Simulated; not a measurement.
# LiBeB: which structure is lowest

2 trial structures of LiBeB are relaxed, then compared.

Program: an electronic-structure code. Level of theory: DFT PBEsol, scalar-relativistic, plane waves, PAW. These are calculated values, not measurements.

**1. Starting point**

It takes space group P2_1/m (No. 11, monoclinic). The conventional cell has a = 3.704 Å, b = 2.999 Å, c = 5.745 Å, α = 90.00°, β = 98.57°, γ = 90.00°. Around Li (site symmetry m) lie 3 B at 2.26 to 2.31 Å. Be (site symmetry m) has 4 B at 1.87 to 1.96 Å in its first shell of neighbours. Around B (site symmetry m) lie 2 B at 1.74 Å and 4 Be at 1.87 to 1.96 Å and 3 Li at 2.26 to 2.31 Å.

Structure file:

```xyz
6
Lattice="3.7038 0.0000 0.0000 0.0000 2.9987 0.0000 -0.8558 0.0000 5.6811" Properties=species:S:1:pos:R:3 pbc="T T T"
Li    0.5278    0.7497    1.9060
Li    2.3202    2.2490    3.7751
Be    0.5434    0.7497    5.0506
Be    2.3047    2.2490    0.6306
B     2.4354    0.7497    5.5296
B     0.4127    2.2490    0.1515
```

This is candidate A: structure listed in a database for this formula (P2_1/m, No. 11).

**2. Quick check of gap, pressure and forces (candidate A)**

input.yaml

```yaml
crystal:
  lattice:
    - [3.7038438695, 0.0, 0.0]
    - [0.0, 2.99866847, 0.0]
    - [-0.8557739327, 0.0, 5.6811331451]
  atoms:
    - { symbol: Li, position: [0.22002543, 0.25, 0.33549533] }
    - { symbol: Li, position: [0.77997457, 0.75, 0.66450467] }
    - { symbol: Be, position: [0.35212102, 0.25, 0.8890066] }
    - { symbol: Be, position: [0.64787898, 0.75, 0.1109934] }
    - { symbol: B, position: [0.8824158, 0.25, 0.97333047] }
    - { symbol: B, position: [0.1175842, 0.75, 0.02666953] }
basis:
  ecutwfc: 420
kpoints:
  mp_grid: { grid: [6, 6, 4] }
hamiltonian:
  xc: pbesol
scf:
  occupations: { method: gaussian, width: 0.1 }
  lower_state_search: "off"
output:
  forces: true
  stress: true
  eigenvalues: true
```

The run is started by

```
$ dft run input.yaml --threads 1 --pin off --max-ram 2560MiB --backend cpu --events-out ev --progress --plain --runs-dir out
```

Log, cut to the lines that bear on the results:

```text
Warning: RAYON_NUM_THREADS=1 ignored (pool sized by the plan → 1); use --threads N
[...]
Pseudopotentials: kind: paw
Pseudopotential: Li, paw, valence charge 3, recommended cutoff 420 eV (normal), Li.paw
Pseudopotential: Be, paw, valence charge 2, recommended cutoff 420 eV (normal), Be.paw
Pseudopotential: B, paw, valence charge 3, recommended cutoff 420 eV (normal), B.paw
Functional definition: PBEsol
[...]
Crystal: 6 atoms, lattice volume = 63.098 Å³
Basis set: ecut = 420 eV, 1215 PW (Γ), exchange–correlation on 50×48×80 points (8 copies of the dense FFT grid, shifted against one another)
Bands: 14, of which v1, the nominal top of the filled ones, is band 8 counted from 1 (7 counted from 0)
Symmetry: 4 space group operations
[...]
Fermi energy:    4.825339 eV
[...]
--- Forces (eV/Å), atoms counted from 1 ---
  atom   1  Li     0.06216217    -0.00000000    -0.02439983
  atom   2  Li    -0.06216217     0.00000000     0.02439983
  atom   3  Be     0.05150355     0.00000000     0.09830273
  atom   4  Be    -0.05150355    -0.00000000    -0.09830273
  atom   5  B     -0.09274056     0.00000000     0.08445554
  atom   6  B      0.09274056     0.00000000    -0.08445554
[...]
--- Stress (GPa, compression-positive) ---
       -0.381361      -0.000000       0.271086
       -0.000000      -0.289367      -0.000000
        0.271093      -0.000000      -1.720565
  P = ⅓ Tr σ = -0.7971 GPa (-7.971 kbar)
--- Band table (eV; the first three rows and the last of 56) ---
  k-point 0: bands = ["-40.5000", "-40.4850", "-7.3512", "-0.5636", "0.4053", "1.0265", "1.8965", "2.4328", "8.0503", "8.6843", "9.9684", "10.6252", "11.6077"]
[...]
```

Run time: 3.3 s. Hardware: 1 thread of Arm Neoverse V1, shared host; peak memory 0.33 GiB.

Read-out: pressure -0.8 GPa, largest force 0.13 eV/Å, gap on this mesh none (metal). The gap decides the next run's mesh: 10×12×8 points.

**3. Relaxing cell and atoms (candidate A)**

input.yaml, as its differences from that of step 2:

```diff
@@ -15,3 +15,3 @@
 kpoints:
-  mp_grid: { grid: [6, 6, 4] }
+  mp_grid: { grid: [10, 12, 8] }
 hamiltonian:
@@ -20,3 +20,2 @@
   occupations: { method: gaussian, width: 0.1 }
-  lower_state_search: "off"
 output:
@@ -25 +24,6 @@
   eigenvalues: true
+relax:
+  adjacent_minimum: "off"
+  f_tol: 0.01
+  max_steps: 80
+  cell: { stress_tol: 0.05 }
```

The run is started by

```
$ dft run input.yaml --threads 1 --pin off --max-ram 2560MiB --backend cpu --events-out ev --progress --plain --runs-dir out
```

Log:

```text
Warning: RAYON_NUM_THREADS=1 ignored (pool sized by the plan → 1); use --threads N
Engine: dft, aarch64-unknown-linux-gnu
Pseudopotentials: kind: paw
Pseudopotential: Li, paw, valence charge 3, recommended cutoff 420 eV (normal), Li.paw
Pseudopotential: Be, paw, valence charge 2, recommended cutoff 420 eV (normal), Be.paw
Pseudopotential: B, paw, valence charge 3, recommended cutoff 420 eV (normal), B.paw
Functional definition: PBEsol
  exchange = pbesol_x
  correlation = pbesol_c
Crystal: 6 atoms, lattice volume = 63.098 Å³
Basis set: ecut = 420 eV, 1215 PW (Γ), exchange–correlation on 50×48×80 points (8 copies of the dense FFT grid, shifted against one another)
Bands: 14, of which v1, the nominal top of the filled ones, is band 8 counted from 1 (7 counted from 0)
Symmetry: 4 space group operations
Space group: P21/m (ITA 11), of the structure as read, at distance tolerance 4.0e-5 Å
k-points: 294 of 960
Non-local potential: Li, projectors of the file, l = 0: 3, l = 1: 2, l = 2: 1
Non-local potential: Be, projectors of the file, l = 0: 2, l = 1: 2, l = 2: 1
Non-local potential: B, projectors of the file, l = 0: 2, l = 1: 2, l = 2: 1
PAW form: soft (Blöchl's): semilocal exchange-correlation on the pseudo side does not see the compensation charge
PAW frozen core: Be, regenerated for the run's functional, and the local potential with it (the file was generated under x = pbe(κ = 0.804, μ = 0.2195149727645171), c = pbe(β = 0.06672455060314922))
PAW frozen core: B, regenerated for the run's functional, and the local potential with it (the file was generated under x = pbe(κ = 0.804, μ = 0.2195149727645171), c = pbe(β = 0.06672455060314922))
PAW one-centre angular grid: Li, 110 points (default); XC on 64 Gauss nodes
PAW one-centre angular grid: Be, 110 points (default); XC on 64 Gauss nodes
PAW one-centre angular grid: B, 110 points (default); XC on 64 Gauss nodes
Initial density: superposition of atomic densities (neutral atoms: chi_scale 0, normalization atom), corrected by the library's trained network
Initial wavefunctions: pseudopotential atomic-orbital guess
Functional: x = pbesol(κ = 0.804, μ = 0.12345679012345678), c = pbesol(β = 0.046)
SCF iter   1: F=—  HF=-892.756636 eV  |F-HF|=—  |Δ(HF+E_count)|=         —  Δρ=3.68e-3  dr2=2.22e-2  ethr=1.77e-3  ⟨swp⟩=5.7  Hψ=26157  notcnv=0
preconditioner: auto → none  [metal: Δε(μ)=0.027 eV  Ē_g=9.450 eV  σ=0.100 eV  W_gap=0.15  n_scr=8 (ndim 8)  ℏωp=16.2 eV  f_vac=0.000  D(μ)=0.62/eV (n_scr^D=2)  sad-step TF]
SCF iter   2: F=—  HF=-892.752095 eV  |F-HF|=—  |Δ(HF+E_count)|=   4.54e-3  Δρ=2.05e-3  dr2=7.08e-3  ethr=1.39e-4  ⟨swp⟩=1.0  Hψ=6469  notcnv=0  defer=3
SCF iter   3: F=—  HF=-892.750134 eV  |F-HF|=—  |Δ(HF+E_count)|=   1.96e-3  Δρ=4.82e-4  dr2=2.83e-4  ethr=4.43e-5  ⟨swp⟩=2.7  Hψ=5641  notcnv=0  defer=3
SCF iter   4: F=—  HF=-892.750054 eV  |F-HF|=—  |Δ(HF+E_count)|=   7.98e-5  Δρ=1.69e-4  dr2=4.67e-5  ethr=1.77e-6  ⟨swp⟩=2.0  Hψ=5430  notcnv=0  defer=3
SCF iter   5: F=—  HF=-892.750089 eV  |F-HF|=—  |Δ(HF+E_count)|=   3.49e-5  Δρ=3.69e-5  dr2=1.27e-6  ethr=2.92e-7  ⟨swp⟩=2.0  Hψ=5103  notcnv=0  defer=3
SCF iter   6: F=-892.750089 eV  HF=-892.750089 eV  |F-HF|=5.57e-8  |Δ(HF+E_count)|=   1.63e-7  Δρ=7.53e-6  dr2=7.70e-8  ethr=6.25e-10  ⟨swp⟩=6.9  Hψ=21806  notcnv=0
SCF 1 converged in 6 iterations: F = -892.750089 eV  dr2 = 7.70e-8
relax step   1: F+E_penalty+E_count = -892.75008893 eV  Δ(F+E_penalty+E_count) = +0.000e0 eV  max|allowed force component| = 4.563e-2 eV/Å  Δτ_max = 0.0000 Å  P = -0.863 GPa  Ω = 63.098 Å³  (6 SCF iters, dr2 threshold 1.00e-7 eV, accepted)
Crystal: 6 atoms, lattice volume = 61.782 Å³
Basis set: ecut = 420 eV, 1197 PW (Γ), exchange–correlation on 50×48×80 points (8 copies of the dense FFT grid, shifted against one another)
Initial density: handed on by an earlier stage of this run
Initial wavefunctions: those handed on with the density
iter 1 solved again at ethr=1.06e-5 eV; its pass at ethr=3.10e-3 eV (dr2=1.70e-3 eV) is discarded
SCF iter   1: F=—  HF=-892.755376 eV  |F-HF|=—  |Δ(HF+E_count)|=         —  Δρ=1.41e-3  dr2=1.70e-3  ethr=1.06e-5  ⟨swp⟩=1.3  Hψ=27347  notcnv=0
preconditioner: auto → none  [metal: Δε(μ)=0.020 eV  Ē_g=9.561 eV  σ=0.100 eV  W_gap=0.11  n_scr=8 (ndim 8)  ℏωp=16.4 eV  f_vac=0.000  D(μ)=0.65/eV (n_scr^D=2)]
SCF iter   2: F=—  HF=-892.754977 eV  |F-HF|=—  |Δ(HF+E_count)|=   3.99e-4  Δρ=5.77e-4  dr2=1.82e-4  ethr=1.06e-5  ⟨swp⟩=2.1  Hψ=5550  notcnv=0
SCF iter   3: F=—  HF=-892.755032 eV  |F-HF|=—  |Δ(HF+E_count)|=   5.52e-5  Δρ=1.83e-4  dr2=3.60e-5  ethr=1.14e-6  ⟨swp⟩=2.1  Hψ=5263  notcnv=0
SCF iter   4: F=—  HF=-892.755030 eV  |F-HF|=—  |Δ(HF+E_count)|=   2.74e-6  Δρ=7.94e-5  dr2=5.52e-6  ethr=2.25e-7  ⟨swp⟩=2.5  Hψ=5601  notcnv=0
SCF iter   5: F=-892.755030 eV  HF=-892.755029 eV  |F-HF|=2.78e-7  |Δ(HF+E_count)|=   3.97e-7  Δρ=3.42e-5  dr2=2.95e-7  ethr=3.75e-9  ⟨swp⟩=3.4  Hψ=17202  notcnv=0
the search or the solves at the SCF's close seem to have found levels that the self-consistency loop had missed (the run counts 1). By its estimate they hold under 1e-12 electrons; where the run keeps them, the occupations were computed again with them
SCF 2 converged in 5 iterations: F = -892.755030 eV  dr2 = 2.95e-7
relax step   2: F+E_penalty+E_count = -892.75502958 eV  Δ(F+E_penalty+E_count) = -4.941e-3 eV  max|allowed force component| = 5.477e-2 eV/Å  Δτ_max = 0.0408 Å  P = -0.272 GPa  Ω = 61.782 Å³  energy of the carried Pulay correction = +6.693e-4 eV  (5 SCF iters, dr2 threshold 6.00e-7 eV, accepted)
Crystal: 6 atoms, lattice volume = 61.736 Å³
iter 1 solved again at ethr=4.03e-6 eV; its pass at ethr=3.10e-3 eV (dr2=6.45e-4 eV) is discarded
SCF iter   1: F=—  HF=-892.756094 eV  |F-HF|=—  |Δ(HF+E_count)|=         —  Δρ=5.35e-4  dr2=6.40e-4  ethr=4.03e-6  ⟨swp⟩=1.8  Hψ=24924  notcnv=0
preconditioner: auto → none  [metal: Δε(μ)=0.024 eV  Ē_g=9.576 eV  σ=0.100 eV  W_gap=0.14  n_scr=8 (ndim 8)  ℏωp=16.4 eV  f_vac=0.000  D(μ)=0.65/eV (n_scr^D=2)]
SCF iter   2: F=—  HF=-892.755996 eV  |F-HF|=—  |Δ(HF+E_count)|=   9.79e-5  Δρ=3.29e-4  dr2=2.53e-4  ethr=4.00e-6  ⟨swp⟩=2.3  Hψ=5514  notcnv=0
SCF iter   3: F=—  HF=-892.755996 eV  |F-HF|=—  |Δ(HF+E_count)|=   2.21e-7  Δρ=1.11e-4  dr2=6.50e-6  ethr=1.58e-6  ⟨swp⟩=2.2  Hψ=5473  notcnv=0
SCF iter   4: F=-892.755996 eV  HF=-892.755996 eV  |F-HF|=6.66e-8  |Δ(HF+E_count)|=   3.01e-7  Δρ=2.03e-5  dr2=1.20e-7  ethr=3.75e-9  ⟨swp⟩=3.7  Hψ=19541  notcnv=0
SCF 3 converged in 4 iterations: F = -892.755996 eV  dr2 = 1.20e-7
relax step   3: F+E_penalty+E_count = -892.75599615 eV  Δ(F+E_penalty+E_count) = -9.666e-4 eV  max|allowed force component| = 2.058e-2 eV/Å  Δτ_max = 0.0110 Å  P = -0.148 GPa  Ω = 61.736 Å³  energy of the carried Pulay correction = +6.930e-4 eV  (4 SCF iters, dr2 threshold 6.00e-7 eV, accepted)
Crystal: 6 atoms, lattice volume = 61.633 Å³
Basis set: ecut = 420 eV, 1195 PW (Γ), exchange–correlation on 50×48×80 points (8 copies of the dense FFT grid, shifted against one another)
iter 1 solved again at ethr=2.16e-6 eV; its pass at ethr=3.10e-3 eV (dr2=3.46e-4 eV) is discarded
SCF iter   1: F=—  HF=-892.756235 eV  |F-HF|=—  |Δ(HF+E_count)|=         —  Δρ=3.43e-4  dr2=3.40e-4  ethr=2.16e-6  ⟨swp⟩=1.0  Hψ=22955  notcnv=0
preconditioner: auto → none  [metal: Δε(μ)=0.024 eV  Ē_g=9.586 eV  σ=0.100 eV  W_gap=0.13  n_scr=8 (ndim 8)  ℏωp=16.4 eV  f_vac=0.000  D(μ)=0.65/eV (n_scr^D=2)]
SCF iter   2: F=—  HF=-892.756187 eV  |F-HF|=—  |Δ(HF+E_count)|=   4.83e-5  Δρ=2.35e-4  dr2=1.46e-4  ethr=2.12e-6  ⟨swp⟩=2.2  Hψ=5488  notcnv=0
SCF iter   3: F=—  HF=-892.756217 eV  |F-HF|=—  |Δ(HF+E_count)|=   3.03e-5  Δρ=5.70e-5  dr2=1.25e-6  ethr=9.11e-7  ⟨swp⟩=2.1  Hψ=5334  notcnv=0
SCF iter   4: F=-892.756217 eV  HF=-892.756217 eV  |F-HF|=2.06e-8  |Δ(HF+E_count)|=   6.27e-8  Δρ=8.42e-6  dr2=5.02e-8  ethr=9.26e-10  ⟨swp⟩=5.4  Hψ=19009  notcnv=0
SCF 4 converged in 4 iterations: F = -892.756217 eV  dr2 = 5.02e-8
relax step   4: F+E_penalty+E_count = -892.75621686 eV  Δ(F+E_penalty+E_count) = -2.207e-4 eV  max|allowed force component| = 3.711e-3 eV/Å  Δτ_max = 0.0033 Å  P = -0.014 GPa  Ω = 61.633 Å³  energy of the carried Pulay correction = +7.463e-4 eV  (4 SCF iters, dr2 threshold 1.48e-7 eV, accepted)
Initial wavefunctions: pseudopotential atomic-orbital guess (no wavefunctions were taken with the density)
iter 1 solved again at ethr=1.12e-6 eV; its pass at ethr=3.10e-3 eV (dr2=1.79e-4 eV) is discarded
SCF iter   1: F=—  HF=-892.755530 eV  |F-HF|=—  |Δ(HF+E_count)|=         —  Δρ=3.68e-5  dr2=1.53e-7  ethr=1.12e-6  ⟨swp⟩=2.3  Hψ=34492  notcnv=0
eigensolver tolerance schedule: the retry pair's looser diagonalisation over-reported the residual by 1168.57 of it (diagonalisation noise at 0.73 of the residual, at the tolerance the schedule requests for it); recorded, not acted on — ethr = c·dr2/N_el stays at c = 1.0e-1
preconditioner: auto → none  [metal: Δε(μ)=0.026 eV  Ē_g=9.580 eV  σ=0.100 eV  W_gap=0.15  n_scr=8 (ndim 8)  ℏωp=16.4 eV  f_vac=0.000  D(μ)=0.65/eV (n_scr^D=2)]
SCF iter   2: F=—  HF=-892.755599 eV  |F-HF|=—  |Δ(HF+E_count)|=   6.86e-5  Δρ=1.89e-5  dr2=3.12e-8  ethr=9.58e-10  ⟨swp⟩=2.1  Hψ=6500  notcnv=0
SCF iter   3: F=—  HF=-892.755599 eV  |F-HF|=—  |Δ(HF+E_count)|=   8.95e-8  Δρ=8.23e-6  dr2=5.69e-9  ethr=1.95e-10  ⟨swp⟩=2.1  Hψ=5875  notcnv=0
SCF iter   4: F=—  HF=-892.755599 eV  |F-HF|=—  |Δ(HF+E_count)|=   2.25e-8  Δρ=9.64e-7  dr2=2.58e-9  ethr=3.56e-11  ⟨swp⟩=2.0  Hψ=5864  notcnv=0
SCF iter   5: F=-892.755599 eV  HF=-892.755599 eV  |F-HF|=1.00e-11  |Δ(HF+E_count)|=  6.48e-10  Δρ=1.72e-7  dr2=1.67e-11  ethr=1.00e-12  ⟨swp⟩=3.4  Hψ=15075  notcnv=0
SCF 5 converged in 5 iterations: F = -892.755599 eV  dr2 = 1.67e-11
relax step   5: F+E_penalty+E_count = -892.75559867 eV  Δ(F+E_penalty+E_count) = +6.182e-4 eV  max|allowed force component| = 3.549e-3 eV/Å  Δτ_max = 0.0000 Å  P = -0.028 GPa  Ω = 61.633 Å³  stress off target by 3.63e-2 GPa  SCF on the basis re-selected at this cell (its energy is not comparable with the rows above)  (5 SCF iters)
basis re-selected at this cell: Δ(F+E_penalty+E_count) = +6.182e-4 eV, ΔP = -0.013 GPa vs the last step (what re-selecting the basis moved, of the pressure what is left beyond the Pulay correction that the steps carried, after the strain that the cell walked since its last selection, with what the two solves' SCF thresholds leave and, on support functions, any second-order correction that the steps lacked; it is no measure of the basis error at this ecutwfc). This SCF's stress stands 3.63e-2 GPa from its target on what of the cell is left free (relax.cell.stress_tol is 5.00e-2 GPa) and its largest allowed force component is 3.55e-3 eV/Å (relax.f_tol is 1.00e-2 eV/Å): within both
SCF converged after 5 iterations
Free energy (F): -892.755599 eV
Harris-Foulkes:  -892.755599 eV  (|F-HF|=1.00e-11)
Internal energy: -892.752371 eV  (E = F + TS)
E sigma→0 (E₀):  -892.753985 eV
Entropy (-TS):   -0.003227 eV (-0.538 meV/atom)
Fermi energy:    5.003121 eV
--- Per-component energies (eV) ---
  E_band       = -162.009258
  E_kinetic    = 184.727152
  E_local      = -401.463696  (includes V_loc(G=0)·N_el)
  E_nonlocal   = -33.997686
  E_hartree    = 133.003029
  E_xc         = -124.597881
  E_vxc        = -145.531039  (∫ρ·V_xc dr)
  E_paw        = -304.820103  (= ΣΔE_a)
  E_vpaw       = -31.750077  (= ΣTr[D̂ρ^β])
  E_aug_tail   = 0.000018  (compensation charges beyond the density's cutoff)
  E_ewald      = -345.651688
  E_core_change = 0.048485  (= ΣΔE_core)
  E_smearing   = -0.003227  (= −TS)
  E_closure    = -0.000000  (closes the sum)
  Σ components = -892.755599   (vs F -892.755599, Δ=0.00e0)
--- Forces (eV/Å), atoms counted from 1 ---
  atom   1  Li    -0.00015375     0.00000000     0.00179214
  atom   2  Li     0.00015375     0.00000000    -0.00179214
  atom   3  Be    -0.00066635     0.00000000     0.00354905
  atom   4  Be     0.00066635     0.00000000    -0.00354905
  atom   5  B     -0.00001478     0.00000000     0.00342873
  atom   6  B      0.00001478     0.00000000    -0.00342873
  max |Σ_I F_I| component: 8.67e-19 eV/Å
--- Stress (GPa, compression-positive) ---
       -0.016041       0.000000       0.005678
        0.000000      -0.036328       0.000000
        0.005678       0.000000      -0.030674
  P = ⅓ Tr σ = -0.0277 GPa (-0.277 kbar)
--- Band table (eV; the first three rows and the last of 294) ---
  k-point 0: bands = ["-40.2718", "-40.2534", "-7.2410", "-0.4031", "0.5277", "1.1303", "2.0182", "2.6001", "8.2148", "8.8735", "10.1864", "10.9166", "12.0527", "13.1051"]
  k-point 1: bands = ["-40.2718", "-40.2534", "-7.2393", "-0.4966", "0.5242", "1.1670", "2.0199", "2.8030", "8.0324", "8.8659", "9.9263", "11.1042", "11.6952", "12.9791"]
  k-point 2: bands = ["-40.2717", "-40.2535", "-7.2352", "-0.6863", "0.5163", "1.2286", "2.0239", "3.3531", "7.4683", "8.8037", "9.6680", "10.6587", "12.0525", "12.8037"]
  k-point 293: bands = ["-40.2527", "-40.2527", "-3.4527", "-3.4527", "-0.5950", "-0.5950", "3.1890", "3.1890", "6.3094", "6.3094", "9.4378", "9.4378", "11.8058", "11.8058"]
--- Relaxed structure (4 steps of the walk, 4 accepted, 1 SCFs on fresh bases) ---
  F+E_penalty+E_count = -892.75559867 eV   max|allowed force component| = 3.549e-3 eV/Å   (the final SCF, on the basis selected at the relaxed cell)
  cell:  # Å, volume = 61.6326 Å³
    - [3.6990403763723476, 1.4800085256170942e-18, 0.006665365844474282]
    - [1.1982294765838182e-18, 2.9924263190015106, -1.3259095794962567e-17]
    - [-0.8444404271563456, -2.546200185520044e-17, 5.566462483032812]
  atoms:
    - { symbol: Li, position: [0.22552402022056176, 0.24999999999999997, 0.33931467350781636] }
    - { symbol: Li, position: [0.7744759797794383, 0.7499999999999999, 0.6606853264921834] }
    - { symbol: Be, position: [0.35228528171256557, 0.24999999999999997, 0.8870072576488051] }
    - { symbol: Be, position: [0.6477147182874343, 0.7499999999999999, 0.1129927423511947] }
    - { symbol: B, position: [0.8821767037956476, 0.24999999999999997, 0.97366355434883] }
    - { symbol: B, position: [0.11782329620435239, 0.7499999999999999, 0.026336445651169722] }
```

It took 85 s on 1 thread of Arm Neoverse V1, shared host; peak memory 0.52 GiB.

Step by step:

```
step  energy from step 1 (eV/cell)  largest force component (eV/Å)  pressure (GPa)  volume (Å³)
   1                        0.0000                          0.0456           -0.86        63.10
   2                       -0.0049                          0.0548           -0.27        61.78
   3                       -0.0059                          0.0206           -0.15        61.74
   4                       -0.0061                          0.0037           -0.01        61.63
   5                       -0.0055                          0.0035           -0.03        61.63
```

Step 1 is the start. Step 5 repeats the geometry before it on a plane-wave basis chosen anew for that cell, so its energy need not be comparable with the rows above.

|  | before | after | change |
| --- | --- | --- | --- |
| a (Å) | 3.704 | 3.699 | -0.1 % |
| b (Å) | 2.999 | 2.992 | -0.2 % |
| c (Å) | 5.745 | 5.630 | -2.0 % |
| β (°) | 98.57 | 98.52 | 0.0 % |
| volume (Å³/atom) | 10.52 | 10.27 | -2.3 % |
| shortest distance (Å) | 1.738 | 1.735 | -0.2 % |
| space group (0.01 Å) | P2_1/m | P2_1/m | same |

The run keeps the 4 symmetry operations of the start, so it could not have lowered the symmetry.

**4. Variant: mp_grid.grid [12, 15, 10]**

input.yaml

```yaml
crystal:
  lattice:
    - [3.6990403764, 0.0, 0.0066653658]
    - [0.0, 2.992426319, 0.0]
    - [-0.8444404272, 0.0, 5.566462483]
  atoms:
    - { symbol: Li, position: [0.2255240202, 0.25, 0.3393146735] }
    - { symbol: Li, position: [0.7744759798, 0.75, 0.6606853265] }
    - { symbol: Be, position: [0.3522852817, 0.25, 0.8870072576] }
    - { symbol: Be, position: [0.6477147183, 0.75, 0.1129927424] }
    - { symbol: B, position: [0.8821767038, 0.25, 0.9736635543] }
    - { symbol: B, position: [0.1178232962, 0.75, 0.0263364457] }
basis:
  ecutwfc: 420
kpoints:
  mp_grid: { grid: [12, 15, 10] }
hamiltonian:
  xc: pbesol
scf:
  occupations: { method: gaussian, width: 0.1 }
output:
  forces: true
  eigenvalues: true
  stress: true
```

The run is started by

```
$ dft run input.yaml --threads 1 --pin off --max-ram 2560MiB --backend cpu --events-out ev --progress --plain --runs-dir out
```

Log, cut to the lines that bear on the results:

```text
Warning: RAYON_NUM_THREADS=1 ignored (pool sized by the plan → 1); use --threads N
[...]
Pseudopotentials: kind: paw
Pseudopotential: Li, paw, valence charge 3, recommended cutoff 420 eV (normal), Li.paw
Pseudopotential: Be, paw, valence charge 2, recommended cutoff 420 eV (normal), Be.paw
Pseudopotential: B, paw, valence charge 3, recommended cutoff 420 eV (normal), B.paw
Functional definition: PBEsol
[...]
Crystal: 6 atoms, lattice volume = 61.633 Å³
[...]
  atom   5  B      0.06138577    -0.00000000    -0.01469058
  atom   6  B     -0.06138577     0.00000000     0.01469058
[...]
--- Stress (GPa, compression-positive) ---
       -0.016765      -0.000000      -0.129319
       -0.000000      -0.624116       0.000000
       -0.129323       0.000000       0.446424
  P = ⅓ Tr σ = -0.0648 GPa (-0.648 kbar)
--- Band table (eV; the first three rows and the last of 496) ---
  k-point 0: bands = ["-40.2544", "-40.2360", "-7.2656", "-0.4134", "0.4978", "1.1061", "1.9919", "2.6079", "8.2081", "8.8632", "10.1675", "10.9239", "12.0532", "13.0814"]
[...]
```

Wall time 26 s (1 thread of Arm Neoverse V1, shared host); peak memory 0.61 GiB.

```csv
run,ending,energy change,pressure (GPa),gap (eV),force (eV/Å),cycles,time
step 3,converged,0,0.0,0.00,0.00,-,85 s
variant,converged,+0.5 meV/atom,-0.1,0.00,0.07,6,26 s
```

Changing the k-point mesh moves the energy by +0.5 meV/atom, and the largest force goes from 0.00 to 0.07 eV/Å. The energy is not variational in the mesh, so the sign tells nothing.

(Continued in part 2 of 3.)
